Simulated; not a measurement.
# TiF+ (singlet): correlated methods under varied settings

Aim: run TiF+ (singlet) at one geometry under a spread of methods and options, and see what each costs and gives.

The runs use an electronic-structure code, Gaussian basis; the settings change from run to run.

10 further runs of the same task are left out: 4 for a known fault of the program, 1 that didn't finish, 5 set aside as unsound or not needed.

## (1) The geometry

The geometry is a PBE0/def2-TZVP stationary point (not a proven minimum).

2 atoms, charge 1, spin multiplicity 1.

Atoms are counted from 1 here; the program's logs count them from 0.

Bond lengths: Ti1–F2 1.709 Å.

## (2) CASSCF(2,7)/def2-SVP

Input file in.yaml:

```yaml
crystal:
  periodic: [false, false, false]
  atoms:
    - {symbol: Ti, position_ang: [0.000000, 0.000000, 0.000000]}
    - {symbol: F, position_ang: [0.000000, 0.000000, 1.708600]}
basis:
  gaussian: {orbitals: def2-SVP}
total_charge: 1
correlation: {active_space: {window: {electrons: 2, orbitals: 7}}}
```

Run with:

```console
dft run in.yaml --threads 1 --pin off --events-out ev --progress --plain --max-ram 2393MiB
```

The program printed:

```text
Functional definition: HF
  name "HF"
  cite "Fock, Z. Phys. 61, 126 (1930) doi:10.1007/BF01340294"
  parent pbe
  exchange = exact_x
  correlation = 0
476 factors; integrals over basis functions are off by at most 1.4e-3 eV
mean field evaluation 1: about -25761.0595 eV, gradient 7.8e1 eV
mean field evaluation 2: about -25761.0589 eV, gradient 7.8e1 eV
mean field evaluation 4: about -25776.0439 eV, gradient 2.1e1 eV
mean field evaluation 8: about -25778.5885 eV, gradient 6.3e-1 eV
mean field evaluation 16: about -25778.5942 eV, gradient 6.6e-3 eV
mean field evaluation 32: about -25780.8932 eV, gradient 1.1e-4 eV
mean field evaluation 64: about -25780.8932 eV, gradient 1.3e-2 eV
mean field evaluation 96: about -25778.6977 eV, gradient 7.8e0 eV
mean field evaluation 128: about -25778.5942 eV, gradient 7.2e-3 eV
mean field -25780.89316974 eV, -947.4303490708 hartree, gradient 2.9e-6 eV, S^2 0.000000; 12 other end points of the search recorded, 0 dependent functions left out
reference -25780.89316974 eV, -947.4303490708 hartree; 15, 15 occupied and 30, 30 virtual orbitals, 476 factors
state -25781.50058280 eV, -947.4526710893 hartree
Total energy: -25781.50058280 eV, -947.4526710893 hartree
```

It took 22 s on 1 thread of Arm Neoverse V1, shared host.

From the report: 49 determinants; active occupations 1.99, 0.01, 0.00, 0.00, 0.00, 0.00, 0.00.

## (3) CASSCF(6,4)/6-31G

Input file in.yaml:

```yaml
crystal:
  periodic: [false, false, false]
  atoms:
    - {symbol: Ti, position_ang: [0.000000, 0.000000, 0.000000]}
    - {symbol: F, position_ang: [0.000000, 0.000000, 1.708600]}
basis:
  gaussian: {orbitals: 6-31G}
total_charge: 1
correlation: {active_space: {window: {electrons: 6, orbitals: 4}, states: [{multiplicity: 1, weights: [1, 0.5, 0.5, 0.5]}]}}
```

Same command.

The program printed, cut to the lines that bear on the results:

```text
Functional definition: HF
  name "HF"
  cite "Fock, Z. Phys. 61, 126 (1930) doi:10.1007/BF01340294"
  parent pbe
[...]
766 factors; integrals over basis functions are off by at most 6.2e-8 eV
[...]
mean field -25783.55731458 eV, -947.5282545880 hartree, gradient 2.4e-6 eV, S^2 0.000000; 9 other end points of the search recorded, 0 dependent functions left out
reference -25783.55731458 eV, -947.5282545880 hartree; 15, 15 occupied and 23, 23 virtual orbitals, 766 factors
state -25783.69568685 eV, -947.5333396749 hartree
state -25783.59672687 eV, -947.5297029629 hartree
state -25782.63771094 eV, -947.4944597777 hartree
state -25772.63462794 eV, -947.1268532577 hartree
Total energy: -25781.25208789 eV, -947.4435390696 hartree
```

It took 19 s on 1 thread of Arm Neoverse V1, shared host.

From the report: 16 determinants; active occupations (of the averaged states) 2.00, 1.80, 1.11, 1.09.

## (4) NEVPT2(10,7)/STO-3G

Input file in.yaml:

```yaml
crystal:
  periodic: [false, false, false]
  atoms:
    - {symbol: Ti, position_ang: [0.000000, 0.000000, 0.000000]}
    - {symbol: F, position_ang: [0.000000, 0.000000, 1.708600]}
basis:
  gaussian: {orbitals: STO-3G}
total_charge: 1
correlation: {method: sc_nevpt2, electrons: outside_noble_gas, active_space: {window: {electrons: 10, orbitals: 7}}}
accuracy: high
output: {forces: true}
```

The command is unchanged.

The program printed, cut to the lines that bear on the results:

```text
Functional definition: HF
  name "HF"
  cite "Fock, Z. Phys. 61, 126 (1930) doi:10.1007/BF01340294"
  parent pbe
[...]
445 factors; integrals over basis functions are off by at most 4.1e-9 eV
[...]
mean field -25514.68175710 eV, -937.6472601010 hartree, gradient 2.2e-8 eV, S^2 0.000000; 0 other end points of the search recorded, 0 dependent functions left out; unrestricted orbitals would lower it
reference -25514.68175710 eV, -937.6472601010 hartree; 15, 15 occupied and 8, 8 virtual orbitals, 445 factors
state -25515.83293781 eV, -937.6895652118 hartree
state -25515.83293781 eV, -937.6895652118 hartree; corrected -25517.05656146 eV, -937.7345325515 hartree
state -25515.83017048 eV, -937.6894635142 hartree
state -25515.83017048 eV, -937.6894635142 hartree; corrected -25516.90795353 eV, -937.7290713107 hartree
state -25515.83293781 eV, -937.6895652118 hartree; corrected -25517.05656146 eV, -937.7345325515 hartree
state -25515.49842710 eV, -937.6772721697 hartree
state -25515.49842710 eV, -937.6772721697 hartree; corrected -25516.91982961 eV, -937.7295077486 hartree
state -25515.83293781 eV, -937.6895652118 hartree; corrected -25517.05656146 eV, -937.7345325515 hartree
[...]
Total energy: -25517.05656146 eV, -937.7345325515 hartree
Atom 0 at     0.000000     0.000000     0.000000 Å, force     0.000000     0.000000     3.673139 eV/Å
Atom 1 at     0.000000     0.000000     1.708600 Å, force    -0.000000    -0.000000    -3.673139 eV/Å
Dipole moment:    -0.000000     0.000000    -0.569241 e Å
```

Run time: 2.6 s. Hardware: 1 thread of Arm Neoverse V1, shared host.

From the report: 113 determinants; active occupations 2.00, 2.00, 1.99, 1.96, 1.96, 0.05, 0.05.

## (5) NEVPT2(2,7)/6-31G*

Input file in.yaml:

```yaml
crystal:
  periodic: [false, false, false]
  atoms:
    - {symbol: Ti, position_ang: [0.000000, 0.000000, 0.000000]}
    - {symbol: F, position_ang: [0.000000, 0.000000, 1.708600]}
basis:
  gaussian: {orbitals: "6-31G*", point_charges: [{charge: -1.00, position_ang: [4.247, -0.261, 0.905]}]}
total_charge: 1
correlation: {method: sc_nevpt2, electrons: outside_noble_gas, active_space: {window: {electrons: 2, orbitals: 7}, states: [{multiplicity: 1, weights: [1, 1, 1]}], root: 1}}
accuracy: high
output: {forces: true}
```

Same command.

The program printed, cut to the lines that bear on the results:

```text
Functional definition: HF
  name "HF"
  cite "Fock, Z. Phys. 61, 126 (1930) doi:10.1007/BF01340294"
  parent pbe
[...]
938 factors; integrals over basis functions are off by at most 4.3e-9 eV
[...]
mean field -25787.55926948 eV, -947.6753237179 hartree, gradient 2.0e-8 eV, S^2 0.000000; 12 other end points of the search recorded, 0 dependent functions left out; unrestricted orbitals would lower it
reference -25787.55926948 eV, -947.6753237179 hartree; 15, 15 occupied and 36, 36 virtual orbitals, 938 factors
state -25788.16176087 eV, -947.6974648682 hartree
state -25788.05337260 eV, -947.6934816728 hartree
state -25788.05336860 eV, -947.6934815257 hartree
state -25788.16176087 eV, -947.6974648682 hartree; corrected -25793.80417309 eV, -947.9048196927 hartree
state -25788.05337260 eV, -947.6934816728 hartree; corrected -25793.64773560 eV, -947.8990707208 hartree
[...]
state -25788.10210916 eV, -947.6952727082 hartree; corrected -25793.74842159 eV, -947.9027708629 hartree
state -25788.05212675 eV, -947.6934358886 hartree; corrected -25793.68207878 eV, -947.9003328096 hartree
state -25788.05208812 eV, -947.6934344690 hartree; corrected -25793.68322570 eV, -947.9003749580 hartree
state -25788.10210916 eV, -947.6952727082 hartree; corrected -25793.74842159 eV, -947.9027708629 hartree
state -25788.05212675 eV, -947.6934358886 hartree; corrected -25793.68207878 eV, -947.9003328096 hartree
state -25788.05208812 eV, -947.6934344690 hartree; corrected -25793.68322570 eV, -947.9003749580 hartree
[...]
WARN: the results are in doubt because another end's mean lies 0.021 eV lower, and its corrected mean 0.005 eV higher
Total energy: -25793.68207878 eV, -947.9003328096 hartree
Atom 0 at     0.000000     0.000000     0.000000 Å, force     1.108864    -0.068145    -0.722190 eV/Å
Atom 1 at     0.000000     0.000000     1.708600 Å, force    -0.376699     0.023150     1.029757 eV/Å
Dipole moment:     0.064137    -0.003941    -1.366138 e Å
In doubt: another end's mean lies 0.021 eV lower, and its corrected mean 0.005 eV higher
```

It took 20 s on 1 thread of Arm Neoverse V1, shared host.

From the report: 49 determinants; active occupations (of the averaged states) 0.94, 0.93, 0.06, 0.06, 0.00, 0.00, 0.00. Mind the lines of doubt at the end of the log.

## (6) CCSDT/def2-SVP

Input file in.yaml:

```yaml
crystal:
  periodic: [false, false, false]
  atoms:
    - {symbol: Ti, position_ang: [0.000000, 0.000000, 0.000000]}
    - {symbol: F, position_ang: [0.000000, 0.000000, 1.708600]}
basis:
  gaussian: {orbitals: def2-SVP, fitting: {mean_field: def2-universal-jkfit}}
total_charge: 1
magnetization: {spin_polarized: true, initial_magnetization: 0}
hamiltonian: {xc: {name: r2SCAN}}
correlation: {method: ccsdt, electrons: outside_noble_gas}
scf: {omitted_lower_state_checks: [cluster_reference]}
```

Same command.

The program printed, cut to the lines that bear on the results:

```text
Functional definition: r2SCAN
  name "r2SCAN"
  cite "Furness, Kaplan, Ning, Perdew & Sun, J. Phys. Chem. Lett. 11, 8208 (2020) doi:10.1021/acs.jpclett.0c02405"
  cite "Furness, Kaplan, Ning, Perdew & Sun, J. Phys. Chem. Lett. 11, 9248 (2020) doi:10.1021/acs.jpclett.0c03077"
  parent r2scan
[...]
341 factors; integrals over basis functions are off by at most 2.2e-1 eV
[...]
mean field -25817.19817643 eV, -948.7645334584 hartree, gradient 5.7e-6 eV, S^2 1.001342; 23 other end points of the search recorded, 0 dependent functions left out
10 core orbitals not correlated: weight in the atoms' cores, before any rotation towards them, 0.919 or more for the frozen orbitals, at most 0.077 for the correlated occupied ones
reference -25780.76771903 eV, -947.4257388425 hartree; 5, 5 occupied and 30, 30 virtual orbitals, 341 factors
second order -7.15078451 eV of doubles, -0.80102881 eV of singles
cycle   1  -6.31665376 eV  change     1.5e0 eV  update   2.0e-1
[...]
cycle   7  -7.72806496 eV  change   -3.6e-7 eV  update   6.9e-8
WARN: the results are in doubt because among natural orbitals full CI differs from the method by +0.935 eV
Total energy: -25788.49578400 eV, -947.7097399917 hartree
In doubt: among natural orbitals full CI differs from the method by +0.935 eV
Checks for a lower state left out: cluster_reference
```

Wall time 2.1 min (1 thread of Arm Neoverse V1, shared host).

From the report: ⟨S²⟩ of the determinant 1.001 (pure singlet: 0.00); correlation -7.7281 eV; T1 0.024; largest double amplitude 0.65. The determinant is far from a pure spin state, so its energy mixes those of several spin states (harmless only where they are near-degenerate, as at dissociation). The orbitals are Kohn-Sham ones, so correlation energy and T1 don't compare with those on Hartree-Fock orbitals. Mind the lines of doubt at the end of the log.

## (7) The runs in one table

 † marks a result that the program doubts.

```tsv
level	correlated	functions	energy (eV)	time
CASSCF(2,7)/def2-SVP		45	-25781.5006	22 s
CASSCF(6,4)/6-31G (mean of several states)		38	-25781.2521	19 s
NEVPT2(10,7)/STO-3G	outside noble gas	23	-25517.0566	2.6 s
NEVPT2(2,7)/6-31G* (excited root 1 of an average, beside a point charge) †	outside noble gas	51	-25793.6821	20 s
CCSDT/def2-SVP (on r2SCAN orbitals) †	outside noble gas	45	-25788.4958	2.1 min
```

## (8) What came out

| quantity | value |
| --- | --- |
| runs | 5 |
| quickest | NEVPT2(10,7)/STO-3G, 2.6 s |
| slowest | CCSDT/def2-SVP (on r2SCAN orbitals) †, 2.1 min |

Total energies in different bases, with other cores or another treatment of relativity can't be set against each other. CCSDT/def2-SVP (on r2SCAN orbitals) † took 49 times as long as NEVPT2(10,7)/STO-3G; the jobs differ in more than the method.
